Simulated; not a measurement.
# BaBCl3: one candidate of a structure search

The task: take a trial cell of BaBCl3 to zero force and stress.

Program: an electronic-structure code. Level of theory: DFT PBE, scalar-relativistic, plane waves, PAW. These are calculated values, not measurements.

### 1 Starting point

The structure is cubic, space group Pm-3m (No. 221). The conventional cell has a = 4.796 Å, b = 4.796 Å, c = 4.796 Å, α = 90.00°, β = 90.00°, γ = 90.00°. Ba (site symmetry m-3m) is surrounded by 12 Cl at 3.39 Å. B (site symmetry m-3m) is surrounded by 6 Cl at 2.40 Å. Around Cl (site symmetry 4/mmm) lie 2 B at 2.40 Å and 4 Ba at 3.39 Å and 8 Cl at 3.39 Å.

Structure file:

```
CELL_PARAMETERS angstrom
4.79562 0.00000 0.00000
0.00000 4.79562 0.00000
0.00000 0.00000 4.79562
ATOMIC_POSITIONS crystal
Ba 0.00000 0.00000 0.00000
B 0.50000 0.50000 0.50000
Cl 0.00000 0.50000 0.50000
Cl 0.50000 0.00000 0.50000
Cl 0.50000 0.50000 0.00000
```

The cell is invented: species swapped into a database cell of RbPdCl3 (Pm-3m, No. 221), with Ba on the Rb sites and B on the Pd sites. The dimensions are guesses.

### 2 The guess as it stands, on a coarse mesh

input.yaml

```yaml
crystal:
  lattice:
    - [4.79562118, 0.0, 0.0]
    - [0.0, 4.79562118, 0.0]
    - [0.0, 0.0, 4.79562118]
  atoms:
    - { symbol: Ba, position: [0.0, 0.0, 0.0] }
    - { symbol: B, position: [0.5, 0.5, 0.5] }
    - { symbol: Cl, position: [0.0, 0.5, 0.5] }
    - { symbol: Cl, position: [0.5, 0.0, 0.5] }
    - { symbol: Cl, position: [0.5, 0.5, 0.0] }
basis:
  ecutwfc: 420
kpoints:
  mp_grid: { grid: [4, 4, 4] }
hamiltonian:
  xc: pbe
scf:
  occupations: { method: gaussian, width: 0.1 }
  lower_state_search: "off"
output:
  forces: true
  stress: true
  eigenvalues: true
```

Started as:

```bash
> dft run input.yaml --threads 1 --pin off --max-ram 2560MiB --backend cpu --events-out ev --progress --plain --runs-dir out
```

Log, shortened:

```text
[...]
SCF converged after 7 iterations
Free energy (F): -9348.100284 eV
[...]
E sigma→0 (E₀):  -9348.098044 eV
Entropy (-TS):   -0.004480 eV (-0.896 meV/atom)
Fermi energy:    9.127244 eV
[...]
--- Forces (eV/Å), atoms counted from 1 ---
  atom   1  Ba    -0.00000000     0.00000000     0.00000000
  atom   2  B      0.00000000    -0.00000000     0.00000000
  atom   3  Cl     0.00000000     0.00000000    -0.00000000
  atom   4  Cl     0.00000000    -0.00000000     0.00000000
  atom   5  Cl     0.00000000     0.00000000    -0.00000000
[...]
--- Stress (GPa, compression-positive) ---
        2.818505       0.000000       0.000000
       -0.000000       2.818505       0.000000
        0.000000       0.000000       2.818505
  P = ⅓ Tr σ = 2.8185 GPa (28.185 kbar)
--- Band table (eV; the first three rows and the last of 10) ---
  k-point 0: bands = ["-20.8510", "-9.0657", "-7.8124", "-7.8124", "-5.9917", "-5.9917", "-5.9917", "1.5726", "1.5726", "1.5726", "3.9394", "3.9394", "3.9394", "4.1131", "4.6166", "4.6166", "4.6166", "9.2753", "9.2753", "10.3439", "10.4862", "10.4862"]
[...]
```

Wall time 1.2 s (1 thread of Intel Xeon 6975P-C (Granite Rapids), shared host); peak memory 0.49 GiB.

From the probe: pressure 2.8 GPa, largest force 0.00 eV/Å, gap on this mesh none (metal). The relaxation goes to the converged mesh at once.

### 3 Final relaxation

input.yaml: that of step 2 with these lines changed.

```diff
@@ -14,3 +14,3 @@
 kpoints:
-  mp_grid: { grid: [4, 4, 4] }
+  mp_grid: { grid: [8, 8, 8] }
 hamiltonian:
@@ -19,3 +19,2 @@
   occupations: { method: gaussian, width: 0.1 }
-  lower_state_search: "off"
 output:
@@ -24 +23,10 @@
   eigenvalues: true
+  write_density: true
+  write_potential: true
+  elf: true
+  volumetric_format: npy
+relax:
+  adjacent_minimum: "off"
+  f_tol: 0.01
+  max_steps: 80
+  cell: { stress_tol: 0.05 }
```

Started as:

```bash
> dft run input.yaml --threads 1 --pin off --max-ram 2560MiB --backend cpu --events-out ev --progress --plain --runs-dir out
```

Log:

```text
Warning: RAYON_NUM_THREADS=1 ignored (pool sized by the plan → 1); use --threads N
Engine: dft, x86_64-unknown-linux-gnu
Pseudopotentials: kind: paw
Pseudopotential: Ba, paw, valence charge 10, recommended cutoff 420 eV (normal), Ba.paw
Pseudopotential: B, paw, valence charge 3, recommended cutoff 420 eV (normal), B.paw
Pseudopotential: Cl, paw, valence charge 7, recommended cutoff 420 eV (normal), Cl.paw
Functional definition: PBE
  parameter kappa = 0.804
  parameter beta = 0.06672455060314922
  exchange = pbe_x(kappa = kappa, mu = beta*pi^2/3)
  correlation = pbe_c(beta = beta)
Crystal: 5 atoms, lattice volume = 110.290 Å³
Basis set: ecut = 420 eV, 2109 PW (Γ), exchange–correlation on 72×72×72 points (8 copies of the dense FFT grid, shifted against one another)
Bands: 22, of which v1, the nominal top of the filled ones, is band 17 counted from 1 (16 counted from 0)
Symmetry: 48 space group operations
Space group: Pm-3m (ITA 221), of the structure as read, at distance tolerance 4.8e-5 Å
k-points: 35 of 512
Non-local potential: Ba, projectors of the file, l = 0: 3, l = 1: 2, l = 2: 2, l = 3: 2
Non-local potential: B, projectors of the file, l = 0: 2, l = 1: 2, l = 2: 1
Non-local potential: Cl, projectors of the file, l = 0: 2, l = 1: 2, l = 2: 2
PAW form: soft (Blöchl's): semilocal exchange-correlation on the pseudo side does not see the compensation charge
PAW one-centre angular grid: Ba, 194 points (default); XC on 64 Gauss nodes
PAW one-centre angular grid: B, 110 points (default); XC on 64 Gauss nodes
PAW one-centre angular grid: Cl, 110 points (default); XC on 64 Gauss nodes
Initial density: superposition of atomic densities (neutral atoms: chi_scale 0, normalization atom), corrected by the library's trained network
Initial wavefunctions: pseudopotential atomic-orbital guess
Functional: x = pbe(κ = 0.804, μ = 0.2195149727645171), c = pbe(β = 0.06672455060314922)
SCF iter   1: F=—  HF=-9348.229017 eV  |F-HF|=—  |Δ(HF+E_count)|=         —  Δρ=2.81e-3  dr2=5.02e-3  ethr=1.77e-3  ⟨swp⟩=8.9  Hψ=4447  notcnv=0
preconditioner: auto → Kerker (q_TF=auto, 2.242 Å⁻¹)  [metal: Δε(μ)=0.041 eV  Ē_g=11.421 eV  σ=0.100 eV  W_gap=0.23  n_scr=18 (ndim 8)  ℏωp=20.0 eV  f_vac=0.000  D(μ)=0.38/eV (n_scr^D=0)]
SCF iter   2: F=—  HF=-9348.229419 eV  |F-HF|=—  |Δ(HF+E_count)|=   4.02e-4  Δρ=1.58e-3  dr2=1.72e-3  ethr=1.48e-5  ⟨swp⟩=2.3  Hψ=1333  notcnv=0  defer=1
SCF iter   3: F=—  HF=-9348.230126 eV  |F-HF|=—  |Δ(HF+E_count)|=   7.07e-4  Δρ=2.42e-4  dr2=6.70e-5  ethr=5.07e-6  ⟨swp⟩=2.0  Hψ=1098  notcnv=0  defer=3
SCF iter   4: F=—  HF=-9348.230206 eV  |F-HF|=—  |Δ(HF+E_count)|=   7.96e-5  Δρ=9.11e-5  dr2=1.07e-5  ethr=1.97e-7  ⟨swp⟩=2.0  Hψ=1093  notcnv=0  defer=3
SCF iter   5: F=—  HF=-9348.230227 eV  |F-HF|=—  |Δ(HF+E_count)|=   2.08e-5  Δρ=2.28e-5  dr2=8.01e-7  ethr=3.16e-8  ⟨swp⟩=2.0  Hψ=1270  notcnv=0  defer=3
SCF iter   6: F=-9348.230228 eV  HF=-9348.230228 eV  |F-HF|=2.99e-9  |Δ(HF+E_count)|=   1.42e-6  Δρ=6.67e-6  dr2=9.80e-8  ethr=2.94e-10  ⟨swp⟩=13.4  Hψ=6932  notcnv=0
SCF 1 converged in 6 iterations: F = -9348.230228 eV  dr2 = 9.80e-8
relax step   1: F+E_penalty+E_count = -9348.23022794 eV  Δ(F+E_penalty+E_count) = +0.000e0 eV  max|allowed force component| = 3.387e-29 eV/Å  Δτ_max = 0.0000 Å  P = +2.107 GPa  Ω = 110.290 Å³  (6 SCF iters, dr2 threshold 1.00e-7 eV, accepted)
Crystal: 5 atoms, lattice volume = 115.673 Å³
Basis set: ecut = 420 eV, 2301 PW (Γ), exchange–correlation on 72×72×72 points (8 copies of the dense FFT grid, shifted against one another)
Initial density: handed on by an earlier stage of this run
Initial wavefunctions: those handed on with the density
iter 1 solved again at ethr=5.24e-5 eV; its pass at ethr=3.10e-3 eV (dr2=1.78e-2 eV) is discarded
SCF iter   1: F=—  HF=-9348.278157 eV  |F-HF|=—  |Δ(HF+E_count)|=         —  Δρ=2.75e-3  dr2=1.85e-2  ethr=5.24e-5  ⟨swp⟩=1.0  Hψ=4852  notcnv=0
preconditioner: auto → Resta (q_TF=auto, 2.225 Å⁻¹)  ε∞=4.0  [insulator: Δε(μ)=0.126 eV  Ē_g=11.307 eV  σ=0.100 eV  W_gap=0.57  n_scr=18 (ndim 8)  ℏωp=19.5 eV  f_vac=0.000  D(μ)=0.17/eV (n_scr^D=0)  ε∞_Penn≈4.0]
SCF iter   2: F=—  HF=-9348.272680 eV  |F-HF|=—  |Δ(HF+E_count)|=   5.48e-3  Δρ=1.14e-3  dr2=3.56e-3  ethr=5.24e-5  ⟨swp⟩=2.0  Hψ=1113  notcnv=0
SCF iter   3: F=—  HF=-9348.271584 eV  |F-HF|=—  |Δ(HF+E_count)|=   1.10e-3  Δρ=4.77e-4  dr2=5.08e-4  ethr=1.05e-5  ⟨swp⟩=2.6  Hψ=1258  notcnv=0
SCF iter   4: F=—  HF=-9348.271480 eV  |F-HF|=—  |Δ(HF+E_count)|=   1.05e-4  Δρ=6.45e-5  dr2=3.33e-6  ethr=1.49e-6  ⟨swp⟩=2.3  Hψ=1269  notcnv=0
SCF iter   5: F=—  HF=-9348.271480 eV  |F-HF|=—  |Δ(HF+E_count)|=   2.91e-7  Δρ=1.13e-5  dr2=1.46e-7  ethr=1.47e-9  ⟨swp⟩=13.0  Hψ=7224  notcnv=0
SCF iter   6: F=-9348.271480 eV  HF=-9348.271480 eV  |F-HF|=2.63e-9  |Δ(HF+E_count)|=   1.55e-7  Δρ=1.28e-6  dr2=1.07e-9  ethr=4.29e-10  ⟨swp⟩=6.2  Hψ=5221  notcnv=0
SCF 2 converged in 6 iterations: F = -9348.271480 eV  dr2 = 1.07e-9
relax step   2: F+E_penalty+E_count = -9348.27148026 eV  Δ(F+E_penalty+E_count) = -4.125e-2 eV  max|allowed force component| = 1.920e-30 eV/Å  Δτ_max = 0.0000 Å  P = +0.437 GPa  Ω = 115.673 Å³  energy of the carried Pulay correction = -3.919e-4 eV  (6 SCF iters, dr2 threshold 5.00e-7 eV, accepted)
Crystal: 5 atoms, lattice volume = 117.171 Å³
iter 1 solved again at ethr=4.35e-6 eV; its pass at ethr=3.10e-3 eV (dr2=1.48e-3 eV) is discarded
SCF iter   1: F=—  HF=-9348.274057 eV  |F-HF|=—  |Δ(HF+E_count)|=         —  Δρ=7.33e-4  dr2=1.33e-3  ethr=4.35e-6  ⟨swp⟩=2.0  Hψ=4766  notcnv=0
preconditioner: auto → Resta (q_TF=auto, 2.220 Å⁻¹)  ε∞=4.0  [insulator: Δε(μ)=0.149 eV  Ē_g=11.217 eV  σ=0.100 eV  W_gap=0.63  n_scr=18 (ndim 8)  ℏωp=19.4 eV  f_vac=0.000  D(μ)=0.14/eV (n_scr^D=0)  ε∞_Penn≈4.0]
SCF iter   2: F=—  HF=-9348.273661 eV  |F-HF|=—  |Δ(HF+E_count)|=   3.95e-4  Δρ=2.99e-4  dr2=2.48e-4  ethr=3.92e-6  ⟨swp⟩=2.0  Hψ=1107  notcnv=0
SCF iter   3: F=—  HF=-9348.273585 eV  |F-HF|=—  |Δ(HF+E_count)|=   7.67e-5  Δρ=1.26e-4  dr2=3.64e-5  ethr=7.29e-7  ⟨swp⟩=2.5  Hψ=1229  notcnv=0
SCF iter   4: F=-9348.273577 eV  HF=-9348.273577 eV  |F-HF|=3.11e-7  |Δ(HF+E_count)|=   7.54e-6  Δρ=1.73e-5  dr2=2.47e-7  ethr=1.41e-9  ⟨swp⟩=10.8  Hψ=7578  notcnv=0
SCF 3 converged in 4 iterations: F = -9348.273577 eV  dr2 = 2.47e-7
relax step   3: F+E_penalty+E_count = -9348.27357743 eV  Δ(F+E_penalty+E_count) = -2.097e-3 eV  max|allowed force component| = 2.590e-30 eV/Å  Δτ_max = 0.0000 Å  P = +0.038 GPa  Ω = 117.171 Å³  energy of the carried Pulay correction = -4.976e-4 eV  (4 SCF iters, dr2 threshold 4.78e-7 eV, accepted)
Initial wavefunctions: pseudopotential atomic-orbital guess (no wavefunctions were taken with the density)
iter 1 solved again at ethr=8.65e-8 eV; its pass at ethr=3.10e-3 eV (dr2=2.94e-5 eV) is discarded
SCF iter   1: F=—  HF=-9348.274193 eV  |F-HF|=—  |Δ(HF+E_count)|=         —  Δρ=3.82e-5  dr2=4.10e-7  ethr=8.65e-8  ⟨swp⟩=3.6  Hψ=6630  notcnv=0
preconditioner: auto → Resta (q_TF=auto, 2.220 Å⁻¹)  ε∞=4.0  [insulator: Δε(μ)=0.145 eV  Ē_g=11.201 eV  σ=0.100 eV  W_gap=0.62  n_scr=18 (ndim 8)  ℏωp=19.4 eV  f_vac=0.000  D(μ)=0.14/eV (n_scr^D=0)  ε∞_Penn≈4.0]
SCF iter   2: F=—  HF=-9348.274193 eV  |F-HF|=—  |Δ(HF+E_count)|=   3.86e-7  Δρ=2.07e-5  dr2=1.41e-7  ethr=1.21e-9  ⟨swp⟩=2.0  Hψ=1187  notcnv=0
SCF iter   3: F=—  HF=-9348.274195 eV  |F-HF|=—  |Δ(HF+E_count)|=   2.17e-6  Δρ=1.82e-6  dr2=3.94e-9  ethr=4.16e-10  ⟨swp⟩=2.0  Hψ=1312  notcnv=0
SCF iter   4: F=—  HF=-9348.274195 eV  |F-HF|=—  |Δ(HF+E_count)|=   7.92e-9  Δρ=5.90e-7  dr2=2.48e-10  ethr=1.16e-11  ⟨swp⟩=2.0  Hψ=1318  notcnv=0
SCF iter   5: F=-9348.274195 eV  HF=-9348.274195 eV  |F-HF|=1.46e-11  |Δ(HF+E_count)|=   1.16e-9  Δρ=9.66e-8  dr2=9.76e-12  ethr=1.00e-12  ⟨swp⟩=7.6  Hψ=4257  notcnv=0
SCF 4 converged in 5 iterations: F = -9348.274195 eV  dr2 = 9.76e-12
relax step   4: F+E_penalty+E_count = -9348.27419530 eV  Δ(F+E_penalty+E_count) = -6.179e-4 eV  max|allowed force component| = 2.393e-30 eV/Å  Δτ_max = 0.0000 Å  P = +0.045 GPa  Ω = 117.171 Å³  stress off target by 4.45e-2 GPa  SCF on the basis re-selected at this cell (its energy is not comparable with the rows above)  (5 SCF iters)
basis re-selected at this cell: Δ(F+E_penalty+E_count) = -6.179e-4 eV, ΔP = +0.006 GPa vs the last step (what re-selecting the basis moved, of the pressure what is left beyond the Pulay correction that the steps carried, after the strain that the cell walked since its last selection, with what the two solves' SCF thresholds leave and, on support functions, any second-order correction that the steps lacked; it is no measure of the basis error at this ecutwfc). This SCF's stress stands 4.45e-2 GPa from its target on what of the cell is left free (relax.cell.stress_tol is 5.00e-2 GPa) and its largest allowed force component is 2.39e-30 eV/Å (relax.f_tol is 1.00e-2 eV/Å): within both
SCF converged after 5 iterations
Free energy (F): -9348.274195 eV
Harris-Foulkes:  -9348.274195 eV  (|F-HF|=1.46e-11)
Internal energy: -9348.273478 eV  (E = F + TS)
E sigma→0 (E₀):  -9348.273836 eV
Entropy (-TS):   -0.000718 eV (-0.144 meV/atom)
Fermi energy:    8.423445 eV
--- Per-component energies (eV) ---
  E_band       = -77.414464
  E_kinetic    = 684.973558
  E_local      = -888.993387  (includes V_loc(G=0)·N_el)
  E_nonlocal   = 159.376439
  E_hartree    = 265.826719
  E_xc         = -518.996096
  E_vxc        = -536.421282  (∫ρ·V_xc dr)
  E_paw        = -7281.205331  (= ΣΔE_a)
  E_vpaw       = -28.003559  (= ΣTr[D̂ρ^β])
  E_aug_tail   = 0.000272  (compensation charges beyond the density's cutoff)
  E_ewald      = -1769.255650
  E_smearing   = -0.000718  (= −TS)
  E_closure    = 0.000000  (closes the sum)
  Σ components = -9348.274195   (vs F -9348.274195, Δ=0.00e0)
--- Forces (eV/Å), atoms counted from 1 ---
  atom   1  Ba     0.00000000     0.00000000    -0.00000000
  atom   2  B      0.00000000    -0.00000000     0.00000000
  atom   3  Cl     0.00000000     0.00000000     0.00000000
  atom   4  Cl     0.00000000     0.00000000     0.00000000
  atom   5  Cl    -0.00000000     0.00000000     0.00000000
  max |Σ_I F_I| component: 5.13e-30 eV/Å
--- Stress (GPa, compression-positive) ---
        0.044510      -0.000000       0.000000
       -0.000000       0.044510      -0.000000
        0.000000      -0.000000       0.044510
  P = ⅓ Tr σ = 0.0445 GPa (0.445 kbar)
--- Band table (eV; the first three rows and the last of 35) ---
  k-point 0: bands = ["-21.7266", "-9.4569", "-8.3747", "-8.3747", "-6.8327", "-6.8327", "-6.8327", "1.1980", "1.1980", "1.1980", "3.3730", "3.3822", "3.3822", "3.3822", "3.9785", "3.9785", "3.9785", "8.6346", "8.6346", "9.4091", "9.8065", "9.8065"]
  k-point 1: bands = ["-21.7259", "-9.4401", "-8.4306", "-8.3724", "-6.8292", "-6.8292", "-6.7959", "1.1125", "1.2175", "1.2175", "3.1912", "3.3064", "3.3335", "3.3335", "3.9231", "3.9231", "4.3268", "8.7927", "8.8386", "9.6736", "9.8507", "10.0169"]
  k-point 2: bands = ["-21.7240", "-9.3943", "-8.5613", "-8.3668", "-6.8209", "-6.8209", "-6.7175", "0.9627", "1.2661", "1.2661", "2.8528", "3.1371", "3.2255", "3.2255", "3.7870", "3.7870", "5.1148", "9.2249", "9.3529", "9.9675", "10.3575", "10.5779"]
  k-point 34: bands = ["-21.7125", "-8.7298", "-8.7298", "-8.7298", "-6.9276", "-6.9276", "-6.9276", "-1.4750", "2.1590", "2.1590", "2.1590", "4.0256", "4.0256", "4.2321", "4.2321", "4.2321", "8.4559", "8.4559", "8.4559", "9.2540", "10.1870", "10.1870"]
--- Relaxed structure (3 steps of the walk, 3 accepted, 1 SCFs on fresh bases) ---
  F+E_penalty+E_count = -9348.27419530 eV   max|allowed force component| = 2.393e-30 eV/Å   (the final SCF, on the basis selected at the relaxed cell)
  cell:  # Å, volume = 117.1706 Å³
    - [4.8933495718602344, -7.0617431294198645e-34, 3.851859888774472e-34]
    - [6.419766481290789e-35, 4.8933495718602344, 0.0]
    - [3.851859888774472e-34, 0.0, 4.8933495718602344]
  atoms:
    - { symbol: Ba, position: [-3.159267241338942e-34, -1.9276884862408598e-34, 9.102973407246971e-35] }
    - { symbol: B, position: [0.5, 0.5, 0.5] }
    - { symbol: Cl, position: [-3.694736265292662e-34, 0.5, 0.5] }
    - { symbol: Cl, position: [0.5, -3.2663610461303047e-34, 0.5] }
    - { symbol: Cl, position: [0.5, 0.5, -2.3025168030099214e-34] }
```

Run time: 13 s. Hardware: 1 thread of Intel Xeon 6975P-C (Granite Rapids), shared host; peak memory 0.57 GiB.

Step by step:

| step | energy from step 1 (eV/cell) | largest force component (eV/Å) | pressure (GPa) | volume (Å³) |
| --- | --- | --- | --- | --- |
| 1 | 0.0000 | 0.0000 | 2.11 | 110.29 |
| 2 | -0.0413 | 0.0000 | 0.44 | 115.67 |
| 3 | -0.0433 | 0.0000 | 0.04 | 117.17 |
| 4 | -0.0440 | 0.0000 | 0.04 | 117.17 |

Step 1 is the start. Step 4 repeats the geometry before it on a plane-wave basis chosen anew for that cell, so its energy need not be comparable with the rows above.

|  | before | after | change |
| --- | --- | --- | --- |
| a (Å) | 4.796 | 4.893 | +2.0 % |
| b (Å) | 4.796 | 4.893 | +2.0 % |
| c (Å) | 4.796 | 4.893 | +2.0 % |
| volume (Å³/atom) | 22.06 | 23.43 | +6.2 % |
| shortest distance (Å) | 2.398 | 2.447 | +2.0 % |
| space group (0.01 Å) | Pm-3m | Pm-3m | same |

Forces and stress were held to the start's 48 operations: a distortion of lower symmetry was not tested.

Density in a lattice plane of the grid's cell (edges 4.89 and 4.89 Å, at 0.500 of the third edge), which holds B and Cl.

Ten even steps from '0' (0.01 e/Å³) to '9' (1.83 e/Å³):
```
000000124896469842100000
000000013588888531000000
000000012346664321000000
000000001122322110000000
110000000111111100000001
332110000011111000001123
765321000112221100012356
998531111222322211113589
469842111222222211124896
038852112222222221125883
469842111222222211124896
998531111222322211113589
765321000112221100012356
332110000011111000001123
110000000111111100000001
000000001122322110000000
000000012346664321000000
000000013588888531000000
000000124896469842100000
000000125883038852100000
```
Columns run along the first of these edges and rows up along the second, over one cell in 24 and 20 even steps from the bottom left corner. Atoms in the plane (fractional): B at (0.50, 0.50), Cl at (1.00, 0.50), Cl at (0.50, 1.00).

ELF in the same plane.

Ten even steps from ' ' (0.01) to '@' (0.88):
```
        ::++##@@@@@@%%**++**%%@@@@@@##++::      
        ..--**%%@@@@@@%%%%%%@@@@@@%%**--..      
....      ..--++##%%@@@@@@@@@@%%##++--..      ..
++==--..      ::==**##%%%%%%##**==::      ..--==
%%%%##==::      ..--==++++++==--..      ::==##%%
@@@@@@##++::....::--++******++--::....::++##@@@@
@@@@@@@@##==::::==**%%%%@@%%%%**==::::==##@@@@@@
@@@@@@@@%%**--==**%%@@%%%%%%@@%%**==--**%%@@@@@@
++**%%@@@@##++++%%@@##==::==##@@%%++++##@@@@%%**
--==%%@@@@##++++%%@@**::  ::**@@%%++++##@@@@%%==
++**%%@@@@##++++%%@@##==::==##@@%%++++##@@@@%%**
@@@@@@@@%%**--==**%%@@%%%%%%@@%%**==--**%%@@@@@@
@@@@@@@@##==::::==**%%%%@@%%%%**==::::==##@@@@@@
@@@@@@##++::....::--++******++--::....::++##@@@@
%%%%##==::      ..--==++++++==--..      ::==##%%
++==--..      ::==**##%%%%%%##**==::      ..--==
....      ..--++##%%@@@@@@@@@@%%##++--..      ..
        ..--**%%@@@@@@%%%%%%@@@@@@%%**--..      
        ::++##@@@@@@%%**++**%%@@@@@@##++::      
        ::**%%@@@@@@%%==--==%%@@@@@@%%**::      
```
Columns run along the first of these edges and rows up along the second, over one cell in 24 and 20 even steps from the bottom left corner. Atoms in the plane (fractional): B at (0.50, 0.50), Cl at (1.00, 0.50), Cl at (0.50, 1.00).

Both are smooth fields of the valence electrons: close to the nuclei they are not physical.

Maxima of ELF outside the ion cores: 0.89 in the shell around Cl, 0.8 Å from Cl; 0.85 in the shell around B, 0.7 Å from B.

[end of part 1 of 2]
